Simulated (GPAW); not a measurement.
Set up this calculation in GPAW 26.7.0, as an ASE script.

```yaml
Task: relaxation of cell and atoms
Functional: PBEsol
Dispersion: D4
Potentials_or_basis: PAW data sets generated in the run's folder for this functional
Cutoff: 600 eV
Basis: pw
k_mesh: 8 × 8 × 8
Occupations: fermi-dirac, width 0.05 eV
Spin: no spin polarisation
Maxiter: 150
Optimizer: BFGS
Fmax: 0.02 eV/Å
Max_steps: 60
Convergence: density=1e-05 forces=0.0001
```

InAg:

```xyz
2
Lattice="3.4648 0.0000 0.0000 0.0000 3.4648 0.0000 0.0000 0.0000 3.4648" Properties=species:S:1:pos:R:3 pbc="T T T"
In    1.7324    1.7324    1.7324
Ag    0.0000    0.0000    0.0000
```

The cell comes from a database or a generator and needn't be the stable form of this composition.

These files were run (other wordings do the same):

run.py

```python
from ase import Atoms
from ase.calculators.mixing import SumCalculator
from ase.filters import FrechetCellFilter
from ase.io import write
from ase.optimize import BFGS
from dftd4.ase import DFTD4
from gpaw import GPAW, PW, setup_paths

setup_paths.insert(0, '.')

atoms = Atoms(['In', 'Ag'],
              cell=[[3.46478866, 0.0, 0.0],
                    [0.0, 3.46478866, 0.0],
                    [0.0, 0.0, 3.46478866]],
              scaled_positions=[[0.5, 0.5, 0.5],
                                [0.0, 0.0, 0.0]],
              pbc=True)

calc = GPAW(mode=PW(600),
            xc='PBEsol',
            kpts={'size': (8, 8, 8), 'gamma': True},
            occupations={'name': 'fermi-dirac', 'width': 0.05},
            nbands=27,
            convergence={'density': 1e-05, 'forces': 0.0001},
            maxiter=150,
            txt='gpaw.txt')
atoms.calc = SumCalculator([calc, DFTD4(method='pbesol')])
opt = BFGS(FrechetCellFilter(atoms), trajectory='relax.traj', logfile='-')
done = opt.run(fmax=0.02, steps=60)
calc.write('gs.gpw')
write('result.traj', atoms)
print('Converged:', done)
print('Cell:', atoms.cell.cellpar().round(4))
print('Volume:', round(atoms.get_volume(), 4))
print(atoms.get_scaled_positions().round(5))
```

Potentials or basis: PAW data sets generated in the run's folder for this functional, pw.

Command:

```sh
$ gpaw-setup -f PBEsol Ag In
$ OMP_NUM_THREADS=1 python run.py
```

Results of the run:

The relaxed volume is 19.40 Å³/atom and the relaxed cell is a = 3.385 Å, b = 3.385 Å, c = 3.385 Å, α = 90.00°, β = 90.00°, γ = 90.00°. The space group after relaxing (to 0.05 Å) is Pm-3m (No. 221). The energy gained by relaxing is 22.9 meV/atom and the ionic steps are 4. The pressure after relaxing is -0.1 GPa. The band gap on the k mesh is none (metal or under the smearing width). The dispersion energy per atom is -0.288 eV.

Caveat: the real-space grid changes only in steps as the cell moves; pairwise dispersion overbinds metals, which lowers pressure and volume.

It took 2.1 min on 1 thread of Intel(R) Xeon(R) Processor @ 2.50GHz (Skylake/Cascade Lake), with other jobs on the host, peak memory 0.24 GiB.
